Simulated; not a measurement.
TiPd: single point with PBE

The system is TiPd.

```xyz
2
Lattice="2.9273 0.0000 0.0000 0.0000 2.8147 0.0000 0.0000 0.0000 3.8658" Properties=species:S:1:pos:R:3 pbc="T T T"
Pd    1.4636    1.4074    1.9329
Ti    0.0000    0.0000    0.0000
```

The cell comes from a database or a generator and needn't be the stable form of this composition.

The cell isn't the ideal one: strained by +4 %.

```json
{
 "Program": "unnamed code",
 "Task": "single point",
 "Functional": "PBE",
 "Potentials or basis": "built-in PAW",
 "Cutoff": "420 eV (not typed: the program's choice for these potentials)",
 "k mesh": "9 × 9 × 7",
 "Occupations": "fermi-dirac, width 0.05 eV",
 "Spin": "no spin polarisation"
}
```

- Pressure: -2.7 GPa
- Band gap on the k mesh: none (metal or under the smearing width)

Stress tensor (GPa, compression positive):
```
-4.96  0.00  0.00
 0.00 -0.66  0.00
 0.00  0.00 -2.49
```

Levels at points of the mesh, in eV from the Fermi level:
```
           k point  band 12  band 13  band 14  band 15  band 16  band 17  band 18  band 19
(0.00, 0.00, 0.00)    -2.99    -2.70    -1.88    -0.42     0.66     2.47     2.60     2.80
```

Run time: 2.2 s on 2 threads of Arm Neoverse V2 (shared host), peak memory 0.34 GiB.
